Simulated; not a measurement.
**C₂H₃BClFO: a spread of methods and bases**

Aim: run C₂H₃BClFO under a spread of inputs, and see what each costs and gives.

Method: the settings change from run to run; program: unnamed code, Gaussian basis.

### Step 1. The geometry

The geometry comes from an earlier relaxation with PBE0-D4 in a triple-zeta def2 set; it is a stationary point, not always the lowest conformer.

9 atoms, charge 0, spin multiplicity 1.

Atoms are counted from 1 here; the program's logs count them from 0.

Bond lengths: C1–C2 1.320 Å, C1–H7 1.081 Å, C1–H8 1.082 Å, C2–O3 1.371 Å, C2–H9 1.084 Å, O3–B4 1.346 Å, B4–F5 1.320 Å, B4–Cl6 1.750 Å. Angles: C2–C1–H7 118.9°, C2–C1–H8 122.8°, H7–C1–H8 118.3°, C1–C2–O3 125.8°, C1–C2–H9 123.1°, O3–C2–H9 111.0°, C2–O3–B4 126.4°, O3–B4–F5 122.8°, O3–B4–Cl6 118.4°, F5–B4–Cl6 118.7°.

### Step 2. r2SCAN50/cc-pVTZ-DK

This run has a grid of angular degree 47.

in.yaml reads:

```yaml
crystal:
  periodic: [false, false, false]
  atoms:
    - {symbol: C, position_ang: [0.537952, -1.402719, -0.012783]}
    - {symbol: C, position_ang: [0.172586, -0.478131, 0.855858]}
    - {symbol: O, position_ang: [-0.610501, 0.614063, 0.583185]}
    - {symbol: B, position_ang: [-0.534388, 1.399481, -0.506650]}
    - {symbol: F, position_ang: [0.379011, 1.234489, -1.445431]}
    - {symbol: Cl, position_ang: [-1.683192, 2.708640, -0.672100]}
    - {symbol: H, position_ang: [1.131686, -2.238036, 0.332297]}
    - {symbol: H, position_ang: [0.268888, -1.362267, -1.060018]}
    - {symbol: H, position_ang: [0.426359, -0.521819, 1.908442]}
basis:
  gaussian: {orbitals: cc-pVTZ-DK, final_grid: {core_spheres: 20, valence_spheres: 16, degree: 47}}
hamiltonian: {xc: {name: r2SCAN50}}
output: {forces: true}
```

Run with:

```
> dft run in.yaml --threads 4 --pin off --events-out ev --progress --plain --max-ram 10444MiB
```

Standard output, shortened:

```text
Functional definition: r2SCAN50
  name "r2SCAN50"
  cite "Bursch, Neugebauer, Ehlert & Grimme, J. Chem. Phys. 156, 134105 (2022) doi:10.1063/5.0086040"
  cite "Furness, Kaplan, Ning, Perdew & Sun, J. Phys. Chem. Lett. 11, 8208 (2020) doi:10.1021/acs.jpclett.0c02405"
  cite "Furness, Kaplan, Ning, Perdew & Sun, J. Phys. Chem. Lett. 11, 9248 (2020) doi:10.1021/acs.jpclett.0c03077"
  parent r2scan
[...]
1513 factors; their error is unknown
[...]
mean field -20129.08142016 eV, -739.7300982094 hartree, gradient 1.9e-5 eV, S^2 0.000000; 0 other end points of the search recorded, 0 dependent functions left out
[...]
reference -20129.08142637 eV, -739.7300984378 hartree; 27, 27 occupied and 199, 199 virtual orbitals, 1513 factors
Total energy: -20129.08142637 eV, -739.7300984378 hartree
Relativity: scalar
Atom 0 at     0.537952    -1.402719    -0.012783 Å, force    -0.117382     0.288091     0.252057 eV/Å
Atom 1 at     0.172586    -0.478131     0.855858 Å, force     0.047419    -0.182875    -0.230483 eV/Å
Atom 2 at    -0.610501     0.614063     0.583185 Å, force     0.304891    -0.017589    -0.449451 eV/Å
Atom 3 at    -0.534388     1.399481    -0.506650 Å, force     0.374153    -0.324058    -0.030656 eV/Å
Atom 4 at     0.379011     1.234489    -1.445431 Å, force    -0.557622     0.071589     0.579917 eV/Å
Atom 5 at    -1.683192     2.708640    -0.672100 Å, force     0.153015    -0.163563     0.006828 eV/Å
Atom 6 at     1.131686    -2.238036     0.332297 Å, force    -0.193348     0.293748    -0.089287 eV/Å
Atom 7 at     0.268888    -1.362267    -1.060018 Å, force     0.075642     0.019774     0.341532 eV/Å
Atom 8 at     0.426359    -0.521819     1.908442 Å, force    -0.086768     0.014884    -0.380457 eV/Å
Dipole moment:     0.168284    -0.307873     0.157319 e Å
```

It took 7 s on 4 threads of Arm Neoverse V1, shared host; peak memory 0.7 GiB.

Largest force 0.808 eV/Å, dipole 1.85 D.

### Step 3. B2PLYP/aug-pcseg-2

Set apart from the defaults: multiplicity 3.

in.yaml, as its differences from that of step 2:

```diff
@@ -13,4 +13,5 @@
 basis:
-  gaussian: {orbitals: cc-pVTZ-DK, final_grid: {core_spheres: 20, valence_spheres: 16, degree: 47}}
-hamiltonian: {xc: {name: r2SCAN50}}
+  gaussian: {orbitals: aug-pcseg-2}
+magnetization: {spin_polarized: true, initial_magnetization: 2}
+hamiltonian: {xc: {name: B2PLYP}}
 output: {forces: true}
```

Launched as before.

Standard output, shortened:

```text
Functional definition: B2PLYP
  name "B2PLYP"
  cite "Grimme, J. Chem. Phys. 124, 034108 (2006) doi:10.1063/1.2148954"
  cite "Becke, Phys. Rev. A 38, 3098 (1988) doi:10.1103/PhysRevA.38.3098"
  cite "Lee, Yang & Parr, Phys. Rev. B 37, 785 (1988) doi:10.1103/PhysRevB.37.785"
[...]
2209 factors; integrals over basis functions are off by at most 1.1e-3 eV
[...]
mean field -20070.19537814 eV, -737.5660760795 hartree, gradient 3.7e-6 eV, S^2 2.010741; 1 other end points of the search recorded, 0 dependent functions left out
10 core orbitals not correlated: weight in the atoms' cores, before any rotation towards them, 1.000 or more for the frozen orbitals, at most 0.000 for the correlated occupied ones
reference -20070.19560098 eV, -737.5660842690 hartree; 18, 16 occupied and 321, 323 virtual orbitals, 2209 factors
second order -33.60528151 eV of doubles, -0.00000000 eV of singles
[...]
Total energy: -20079.26902699 eV, -737.8995265246 hartree
Atom 0 at     0.537952    -1.402719    -0.012783 Å, force     2.454594    -6.644462    -6.906549 eV/Å
Atom 1 at     0.172586    -0.478131     0.855858 Å, force    -2.329026     6.970300     7.547443 eV/Å
Atom 2 at    -0.610501     0.614063     0.583185 Å, force     0.321862    -0.502345    -0.044761 eV/Å
Atom 3 at    -0.534388     1.399481    -0.506650 Å, force    -0.296328     0.189331    -0.185236 eV/Å
Atom 4 at     0.379011     1.234489    -1.445431 Å, force     0.228614    -0.112764    -0.133729 eV/Å
Atom 5 at    -1.683192     2.708640    -0.672100 Å, force    -0.121252     0.128205    -0.023807 eV/Å
Atom 6 at     1.131686    -2.238036     0.332297 Å, force    -0.123547     0.100231    -0.215391 eV/Å
Atom 7 at     0.268888    -1.362267    -1.060018 Å, force     0.119259    -0.125040     0.198846 eV/Å
Atom 8 at     0.426359    -0.521819     1.908442 Å, force    -0.254177    -0.003457    -0.236817 eV/Å
Dipole moment:     0.171489    -0.314520     0.161005 e Å
```

Run time: 1.7 min. Hardware: 4 threads of Arm Neoverse V1, shared host; peak memory 2.4 GiB.

Largest force 10.534 eV/Å, dipole 1.89 D, ⟨S²⟩ 2.011.

### Step 4. r2SCAN/aug-cc-pVDZ

This run has charge +1, multiplicity 2, D4 dispersion.

in.yaml, as its differences from that of step 3:

```diff
@@ -13,5 +13,5 @@
 basis:
-  gaussian: {orbitals: aug-pcseg-2}
-magnetization: {spin_polarized: true, initial_magnetization: 2}
-hamiltonian: {xc: {name: B2PLYP}}
-output: {forces: true}
+  gaussian: {orbitals: aug-cc-pVDZ}
+total_charge: 1
+magnetization: {spin_polarized: true, initial_magnetization: 1}
+hamiltonian: {xc: {name: r2SCAN}, dispersion: d4}
```

Launched as before.

Standard output, shortened:

```text
Functional definition: r2SCAN
  name "r2SCAN"
  cite "Furness, Kaplan, Ning, Perdew & Sun, J. Phys. Chem. Lett. 11, 8208 (2020) doi:10.1021/acs.jpclett.0c02405"
  cite "Furness, Kaplan, Ning, Perdew & Sun, J. Phys. Chem. Lett. 11, 9248 (2020) doi:10.1021/acs.jpclett.0c03077"
  parent r2scan
[...]
1523 factors; their error is unknown
[...]
mean field -20075.41759098 eV, -737.7579888616 hartree, gradient 4.8e-7 eV, S^2 0.755848; 4 other end points of the search recorded, 0 dependent functions left out
reference -20075.41762129 eV, -737.7579899755 hartree; 27, 26 occupied and 142, 143 virtual orbitals, 1523 factors
Total energy: -20075.46040432 eV, -737.7595622230 hartree
```

Run time: 14 s. Hardware: 4 threads of Arm Neoverse V1, shared host.

⟨S²⟩ 0.756.

### Step 5. RPBE/def2-TZVPP

Options: multiplicity 3, D4 dispersion, high accuracy, the search for lower states set to off.

in.yaml, as its differences from that of step 4:

```diff
@@ -13,5 +13,7 @@
 basis:
-  gaussian: {orbitals: aug-cc-pVDZ}
-total_charge: 1
-magnetization: {spin_polarized: true, initial_magnetization: 1}
-hamiltonian: {xc: {name: r2SCAN}, dispersion: d4}
+  gaussian: {orbitals: def2-TZVPP}
+magnetization: {spin_polarized: true, initial_magnetization: 2}
+hamiltonian: {xc: {name: RPBE}, dispersion: d4}
+accuracy: high
+scf: {lower_state_search: off}
+output: {forces: true}
```

Same command.

Standard output, shortened:

```text
Functional definition: RPBE
  name "RPBE"
  cite "Hammer, Hansen & Nørskov, Phys. Rev. B 59, 7413 (1999) doi:10.1103/PhysRevB.59.7413"
  cite "Perdew, Burke & Ernzerhof, Phys. Rev. Lett. 77, 3865 (1996) doi:10.1103/PhysRevLett.77.3865"
[...]
4084 factors; integrals over basis functions are off by at most 4.6e-8 eV
[...]
mean field -20086.51873253 eV, -738.1659482890 hartree, gradient 6.9e-8 eV, S^2 2.006858; 0 other end points of the search recorded, 0 dependent functions left out
[...]
reference -20086.51873655 eV, -738.1659484367 hartree; 28, 26 occupied and 211, 213 virtual orbitals, 4084 factors
Total energy: -20087.24687350 eV, -738.1927069763 hartree
Atom 0 at     0.537952    -1.402719    -0.012783 Å, force     2.407640    -6.246086    -6.559483 eV/Å
Atom 1 at     0.172586    -0.478131     0.855858 Å, force    -2.555914     6.722192     6.975845 eV/Å
Atom 2 at    -0.610501     0.614063     0.583185 Å, force     0.392707    -0.864587     0.923485 eV/Å
Atom 3 at    -0.534388     1.399481    -0.506650 Å, force    -0.708936     0.665556    -0.455040 eV/Å
Atom 4 at     0.379011     1.234489    -1.445431 Å, force     0.890886    -0.255232    -0.806790 eV/Å
Atom 5 at    -1.683192     2.708640    -0.672100 Å, force    -0.379206     0.363060    -0.021971 eV/Å
Atom 6 at     1.131686    -2.238036     0.332297 Å, force     0.125125    -0.213442    -0.093963 eV/Å
Atom 7 at     0.268888    -1.362267    -1.060018 Å, force     0.008772    -0.122203    -0.178658 eV/Å
Atom 8 at     0.426359    -0.521819     1.908442 Å, force    -0.181074    -0.049260     0.216575 eV/Å
Dipole moment:     0.182801    -0.365837     0.174279 e Å
Checks for a lower state left out: stability, starts, cluster_reference, orbital_swaps, neighbouring_geometries, increment
```

It took 15 s on 4 threads of Arm Neoverse V1, shared host; peak memory 1.1 GiB.

Largest force 10.019 eV/Å, dipole 2.14 D, ⟨S²⟩ 2.007.

### Step 6. revPBE/STO-3G

Set apart from the defaults: coordinates scaled by 0.96, D3(BJ) with three-body dispersion.

in.yaml reads:

```yaml
crystal:
  periodic: [false, false, false]
  atoms:
    - {symbol: C, position_ang: [0.516434, -1.346611, -0.012272]}
    - {symbol: C, position_ang: [0.165683, -0.459006, 0.821624]}
    - {symbol: O, position_ang: [-0.586081, 0.589500, 0.559857]}
    - {symbol: B, position_ang: [-0.513013, 1.343502, -0.486384]}
    - {symbol: F, position_ang: [0.363851, 1.185110, -1.387614]}
    - {symbol: Cl, position_ang: [-1.615865, 2.600294, -0.645216]}
    - {symbol: H, position_ang: [1.086419, -2.148515, 0.319005]}
    - {symbol: H, position_ang: [0.258132, -1.307776, -1.017617]}
    - {symbol: H, position_ang: [0.409305, -0.500946, 1.832104]}
basis:
  gaussian: {orbitals: STO-3G}
hamiltonian: {xc: {name: revPBE}, dispersion: d3bjatm}
```

Same command.

Standard output:

```text
Functional definition: revPBE
  name "revPBE"
  cite "Zhang & Yang, Phys. Rev. Lett. 80, 890 (1998) doi:10.1103/PhysRevLett.80.890"
  cite "Perdew, Burke & Ernzerhof, Phys. Rev. Lett. 77, 3865 (1996) doi:10.1103/PhysRevLett.77.3865"
  parameter kappa = 1.245
  parameter beta = 0.06672455060314922
  exchange = pbe_x(kappa = kappa, mu = beta*pi^2/3)
  correlation = pbe_c(beta = beta)
495 factors; integrals over basis functions are off by at most 4.7e-5 eV
mean field evaluation 1: about -19844.0155 eV, gradient 1.9e1 eV
mean field evaluation 2: about -19842.2070 eV, gradient 3.1e1 eV
mean field evaluation 4: about -19845.3691 eV, gradient 1.3e0 eV
mean field evaluation 8: about -19845.2816 eV, gradient 1.5e-2 eV
mean field -19845.28163505 eV, -729.3006484730 hartree, gradient 7.1e-5 eV, S^2 0.000000; 0 other end points of the search recorded, 0 dependent functions left out
reference -19845.28166150 eV, -729.3006494451 hartree; 27, 27 occupied and 10, 10 virtual orbitals, 495 factors
Total energy: -19845.75739774 eV, -729.3181324295 hartree
```

Run time: 0.4 s. Hardware: 4 threads of Arm Neoverse V1, shared host.

[end of part 1 of 2]
